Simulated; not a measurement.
# C2H4BNO: a spread of methods and bases, part 2 of 2

Gaussian basis; the settings change from run to run.

### 7 B97M-V/def2-mTZVP

Set apart from the defaults: unrestricted orbitals, high accuracy, the search for lower states set to full.

in.yaml reads:

```yaml
crystal:
  periodic: [false, false, false]
  atoms:
    - {symbol: B, position_ang: [0.423235, 1.017682, 1.186606]}
    - {symbol: C, position_ang: [-0.229876, 0.236641, 0.022119]}
    - {symbol: O, position_ang: [0.545130, -0.926099, -0.380788]}
    - {symbol: C, position_ang: [0.042074, -1.604673, -1.343609]}
    - {symbol: N, position_ang: [-0.387910, -2.235745, -2.210210]}
    - {symbol: H, position_ang: [-0.155195, 1.987225, 1.574017]}
    - {symbol: H, position_ang: [1.452621, 0.674543, 1.677599]}
    - {symbol: H, position_ang: [-1.239923, -0.090423, 0.305124]}
    - {symbol: H, position_ang: [-0.361655, 0.894549, -0.847960]}
basis:
  gaussian: {orbitals: def2-mTZVP}
magnetization: {spin_polarized: true, initial_magnetization: 0}
hamiltonian: {xc: {name: B97M-V}}
accuracy: high
scf: {lower_state_search: full}
```

Run with:

```sh
dft run in.yaml --threads 2 --pin off --events-out ev --progress --plain --max-ram 4352MiB
```

Log:

```text
Functional definition: B97M-V
  name "B97M-V"
  cite "Mardirossian & Head-Gordon, J. Chem. Phys. 142, 074111 (2015) doi:10.1063/1.4907719"
  cite "Becke, J. Chem. Phys. 107, 8554 (1997) doi:10.1063/1.475007"
  cite "Vydrov & Van Voorhis, J. Chem. Phys. 133, 244103 (2010) doi:10.1063/1.3521275"
  # Of w^i u^j: cxij and so on, Table III.
  parameter cx00 = 1.000
  parameter cx01 = 1.308
  parameter cx02 = 1.901
  parameter cx10 = 0.416
  parameter cx11 = 3.070
  parameter css00 = 1.000
  parameter css02 = -1.855
  parameter css10 = -5.668
  parameter css32 = -20.497
  parameter css42 = -20.364
  parameter cos00 = 1.000
  parameter cos01 = 1.573
  parameter cos03 = -6.298
  parameter cos10 = 2.535
  parameter cos32 = -6.427
  parameter b = 6.0
  parameter c = 0.01
  gx(w, u) = cx00 + cx01*u + cx02*u^2 + (cx10 + cx11*u)*w
  gss(w, u) = css00 + css02*u^2 + css10*w + (css32*w^3 + css42*w^4)*u^2
  gos(w, u) = cos00 + cos01*u + cos03*u^3 + cos10*w + cos32*w^3*u^2
  exchange = spin_sum(e_x_unif_s*gx(b97_w, b97_u_x))
  correlation = spin_sum(e_c_pw_mod_same_spin*gss(b97_w, b97_u_same))
      + integral(e_c_pw_mod_opposite_spin*gos(b97_w_opposite, b97_u_opposite)) + vv10(b, c)
2270 factors; integrals over basis functions are off by at most 5.5e-9 eV
mean field evaluation 1: about -6344.6363 eV, gradient 4.1e1 eV
mean field evaluation 2: about -6344.6358 eV, gradient 4.1e1 eV
mean field evaluation 4: about -6348.7888 eV, gradient 2.6e1 eV
mean field evaluation 8: about -6351.7034 eV, gradient 4.4e-1 eV
mean field evaluation 16: about -6351.7041 eV, gradient 7.1e-5 eV
mean field -6351.70407060 eV, -233.4208192550 hartree, gradient 4.7e-8 eV, S^2 0.000000; 1 other end points of the search recorded, 0 dependent functions left out
reference -6351.70407695 eV, -233.4208194884 hartree; 18, 18 occupied and 94, 94 virtual orbitals, 2270 factors
Total energy: -6351.70407695 eV, -233.4208194884 hartree
```

Wall time 44 s (2 threads of Arm Neoverse V2, shared host); peak memory 0.95 GiB.

⟨S²⟩ 0.000.

### 8 rPW86-PBE/x2c-TZVPPall

Set apart from the defaults: atoms shaken by 0.03 Å, density fitting with cc-pVTZ-jkfit, rVV10 dispersion.

in.yaml reads:

```yaml
crystal:
  periodic: [false, false, false]
  atoms:
    - {symbol: B, position_ang: [0.375493, 1.037661, 1.179875]}
    - {symbol: C, position_ang: [-0.204870, 0.185224, -0.009752]}
    - {symbol: O, position_ang: [0.527492, -0.891231, -0.416940]}
    - {symbol: C, position_ang: [0.037825, -1.631005, -1.338043]}
    - {symbol: N, position_ang: [-0.405438, -2.233581, -2.175450]}
    - {symbol: H, position_ang: [-0.176675, 1.955538, 1.606505]}
    - {symbol: H, position_ang: [1.453744, 0.621177, 1.674737]}
    - {symbol: H, position_ang: [-1.223447, -0.132341, 0.326368]}
    - {symbol: H, position_ang: [-0.336409, 0.902627, -0.798398]}
basis:
  gaussian: {orbitals: x2c-TZVPPall, fitting: {mean_field: cc-pVTZ-jkfit}}
hamiltonian: {xc: {name: rPW86-PBE}, dispersion: rvv10}
```

Same command.

Log:

```text
Functional definition: rPW86-PBE+rVV10
  name "rPW86-PBE+rVV10"
  cite "Murray, Lee & Langreth, J. Chem. Theory Comput. 5, 2754 (2009) doi:10.1021/ct900365q"
  cite "Perdew, Burke & Ernzerhof, Phys. Rev. Lett. 77, 3865 (1996) doi:10.1103/PhysRevLett.77.3865"
  cite "Vydrov & Van Voorhis, J. Chem. Phys. 133, 244103 (2010) doi:10.1063/1.3521275"
  cite "Sabatini, Gorni & de Gironcoli, Phys. Rev. B 87, 041108(R) (2013) doi:10.1103/PhysRevB.87.041108"
  parent "pbe"
  exchange = rpw86_x
  correlation = pbe_c + rvv10(6.3, 0.0093)
515 factors; integrals over basis functions are off by at most 7.0e-1 eV
mean field evaluation 1: about -6354.4444 eV, gradient 7.4e1 eV
mean field evaluation 2: about -6334.1509 eV, gradient 1.2e2 eV
mean field evaluation 4: about -6365.3749 eV, gradient 9.9e0 eV
mean field evaluation 8: about -6365.5614 eV, gradient 8.2e-2 eV
mean field evaluation 16: about -6365.5704 eV, gradient 6.5e-5 eV
mean field -6365.57036496 eV, -233.9303961737 hartree, gradient 6.5e-5 eV, S^2 0.000000; 0 other end points of the search recorded, 0 dependent functions left out
reference -6365.57047922 eV, -233.9304003729 hartree; 18, 18 occupied and 193, 193 virtual orbitals, 515 factors
Total energy: -6365.57047922 eV, -233.9304003729 hartree
Relativity: scalar
```

Wall time 6 s (2 threads of Arm Neoverse V2, shared host).

### 9 B2GP-PLYP/cc-pVTZ

This run has charge +1, multiplicity 2, atoms shaken by 0.03 Å.

in.yaml reads:

```yaml
crystal:
  periodic: [false, false, false]
  atoms:
    - {symbol: B, position_ang: [0.394036, 1.012642, 1.189778]}
    - {symbol: C, position_ang: [-0.214943, 0.256268, 0.028275]}
    - {symbol: O, position_ang: [0.586087, -0.916612, -0.352199]}
    - {symbol: C, position_ang: [0.015111, -1.620687, -1.342599]}
    - {symbol: N, position_ang: [-0.423064, -2.247795, -2.250472]}
    - {symbol: H, position_ang: [-0.151531, 1.988751, 1.524294]}
    - {symbol: H, position_ang: [1.447607, 0.661940, 1.696482]}
    - {symbol: H, position_ang: [-1.251699, -0.122292, 0.342925]}
    - {symbol: H, position_ang: [-0.311731, 0.881231, -0.872165]}
basis:
  gaussian: {orbitals: cc-pVTZ}
total_charge: 1
magnetization: {spin_polarized: true, initial_magnetization: 1}
hamiltonian: {xc: {name: B2GP-PLYP}}
```

The command is unchanged.

Log:

```text
Functional definition: B2GP-PLYP
  name "B2GP-PLYP"
  cite "Karton, Tarnopolsky, Lamère, Schatz & Martin, J. Phys. Chem. A 112, 12868 (2008) doi:10.1021/jp801805p"
  cite "Becke, Phys. Rev. A 38, 3098 (1988) doi:10.1103/PhysRevA.38.3098"
  cite "Lee, Yang & Parr, Phys. Rev. B 37, 785 (1988) doi:10.1103/PhysRevB.37.785"
  parameter a = 0.65
  parameter c = 0.36
  exchange = (1 - a)*b88_x + a*exact_x
  correlation = (1 - c)*lyp_c + c*(mp2_os + mp2_ss)
1205 factors; integrals over basis functions are off by at most 8.6e-4 eV
mean field evaluation 1: about -6316.1361 eV, gradient 4.1e1 eV
mean field evaluation 2: about -6316.4020 eV, gradient 4.1e1 eV
mean field evaluation 4: about -6324.8873 eV, gradient 1.1e1 eV
mean field evaluation 8: about -6325.7817 eV, gradient 6.6e-1 eV
mean field evaluation 16: about -6325.8065 eV, gradient 2.8e-2 eV
mean field evaluation 32: about -6325.8065 eV, gradient 1.9e-4 eV
mean field evaluation 64: about -6325.6878 eV, gradient 2.7e0 eV
mean field -6325.80651311 eV, -232.4691015710 hartree, gradient 8.3e-6 eV, S^2 0.807136; 4 other end points of the search recorded, 0 dependent functions left out
5 core orbitals not correlated: weight in the atoms' cores, before any rotation towards them, 1.000 or more for the frozen orbitals, at most 0.000 for the correlated occupied ones
reference -6325.80662906 eV, -232.4691058322 hartree; 13, 12 occupied and 188, 189 virtual orbitals, 1205 factors
second order -25.23438631 eV of doubles, -0.00000000 eV of singles
Total energy: -6334.89100813 eV, -232.8029506054 hartree
```

It took 18 s on 2 threads of Arm Neoverse V2, shared host; peak memory 0.65 GiB.

⟨S²⟩ 0.807.

### 10 B3LYP5/cc-pVTZ-DK

Options: atoms shaken by 0.15 Å.

in.yaml reads:

```yaml
crystal:
  periodic: [false, false, false]
  atoms:
    - {symbol: B, position_ang: [0.507577, 0.909187, 1.084829]}
    - {symbol: C, position_ang: [0.081333, 0.058861, 0.205165]}
    - {symbol: O, position_ang: [0.333479, -1.045852, -0.495745]}
    - {symbol: C, position_ang: [0.341383, -1.613823, -1.610649]}
    - {symbol: N, position_ang: [-0.250301, -2.473918, -2.420610]}
    - {symbol: H, position_ang: [-0.256849, 1.829133, 1.497717]}
    - {symbol: H, position_ang: [1.652787, 0.618867, 1.861027]}
    - {symbol: H, position_ang: [-1.185454, -0.064858, 0.600703]}
    - {symbol: H, position_ang: [-0.348026, 0.650340, -0.755881]}
basis:
  gaussian: {orbitals: cc-pVTZ-DK}
hamiltonian: {xc: {name: B3LYP5}}
output: {forces: true}
```

Launched as before.

Log:

```text
Functional definition: B3LYP5
  name "B3LYP5"
  cite "Stephens, Devlin, Chabalowski & Frisch, J. Phys. Chem. 98, 11623 (1994) doi:10.1021/j100096a001"
  cite "Becke, Phys. Rev. A 38, 3098 (1988) doi:10.1103/PhysRevA.38.3098"
  cite "Lee, Yang & Parr, Phys. Rev. B 37, 785 (1988) doi:10.1103/PhysRevB.37.785"
  cite "Vosko, Wilk & Nusair, Can. J. Phys. 58, 1200 (1980) doi:10.1139/p80-159"
  parameter a0 = 0.2
  parameter ax = 0.72
  parameter ac = 0.81
  exchange = (1 - a0 - ax)*slater_x + ax*b88_x + a0*exact_x
  correlation = (1 - ac)*vwn5_c + ac*lyp_c
1128 factors; their error is unknown
mean field evaluation 1: about -6338.1657 eV, gradient 6.5e1 eV
mean field evaluation 2: about -6309.0476 eV, gradient 1.2e2 eV
mean field evaluation 4: about -6346.9604 eV, gradient 9.6e0 eV
mean field evaluation 8: about -6347.1436 eV, gradient 5.4e-2 eV
mean field evaluation 16: about -6347.1313 eV, gradient 2.9e-4 eV
mean field -6347.13126499 eV, -233.2527717483 hartree, gradient 3.1e-5 eV, S^2 0.000000; 0 other end points of the search recorded, 0 dependent functions left out
the calculation of the forces begins
reference -6347.13152333 eV, -233.2527812423 hartree; 18, 18 occupied and 188, 188 virtual orbitals, 1128 factors
Total energy: -6347.13152333 eV, -233.2527812423 hartree
Relativity: scalar
Atom 0 at     0.507577     0.909187     1.084829 Å, force     5.909987     6.073084    10.568209 eV/Å
Atom 1 at     0.081333     0.058861     0.205165 Å, force   -10.733904    -2.792793   -10.506849 eV/Å
Atom 2 at     0.333479    -1.045852    -0.495745 Å, force     3.623110    -3.837859     1.686418 eV/Å
Atom 3 at     0.341383    -1.613823    -1.610649 Å, force    -6.284803    -6.597797    -6.111867 eV/Å
Atom 4 at    -0.250301    -2.473918    -2.420610 Å, force     5.196076     6.554069     5.366259 eV/Å
Atom 5 at    -0.256849     1.829133     1.497717 Å, force     1.146864    -0.946585    -0.868694 eV/Å
Atom 6 at     1.652787     0.618867     1.861027 Å, force    -2.203273     0.877497    -1.644395 eV/Å
Atom 7 at    -1.185454    -0.064858     0.600703 Å, force     2.996087     0.161522    -0.583629 eV/Å
Atom 8 at    -0.348026     0.650340    -0.755881 Å, force     0.349856     0.508863     2.094548 eV/Å
Dipole moment:    -0.094775     0.609916     0.465746 e Å
```

Wall time 3.8 s (2 threads of Arm Neoverse V2, shared host).

Largest force 15.278 eV/Å, dipole 3.71 D.

### 11 All runs side by side

| level | charge | multiplicity | geometry | functions | energy (eV) | time |
| --- | --- | --- | --- | --- | --- | --- |
| B97/def2-mTZVP | 0 | 1 | relaxed | 112 | -6350.253 | 16 s |
| r2SCAN0/def2-TZVPP | 0 | 1 | shaken | 211 | -6346.388 | 4 s |
| LC-wPBE/6-31G | 0 | 1 | relaxed | 53 | -6343.304 | 0.65 s |
| r2SCAN/STO-3G | 0 | 1 | relaxed | 29 | -6265.060 | 0.95 s |
| wB97X-V/def2-TZVP | 0 | 1 | relaxed, point charge | 179 | -6350.866 | 4.6 s |
| B97M-V/def2-mTZVP | 0 | 1 | relaxed | 112 | -6351.704 | 44 s |
| rPW86-PBE/x2c-TZVPPall | 0 | 1 | shaken | 211 | -6365.570 | 6 s |
| B2GP-PLYP/cc-pVTZ | 1 | 2 | shaken | 206 | -6334.891 | 18 s |
| B3LYP5/cc-pVTZ-DK | 0 | 1 | shaken | 206 | -6347.132 | 3.8 s |

### 12 Summary of results

This closing draws on all 2 parts.

```
                                         quantity                    value
                                             runs                        9
                                         quickest    LC-wPBE/6-31G, 0.65 s
                                          slowest  B97M-V/def2-mTZVP, 44 s
spread of total energies, same state and geometry                  86.6 eV
```

**Reading.** Run time spans a factor of 68, from LC-wPBE/6-31G to B97M-V/def2-mTZVP. The jobs differ in tasks and options as well as level. The totals spread over 87 eV; they can't be compared across methods or bases. At the PBE0-D4/def2-TZVP geometry and in the same state, runs without warnings or point charges leave forces up to 0.86 eV/Å (B97/def2-mTZVP), against 15.3 eV/Å where the atoms were moved.
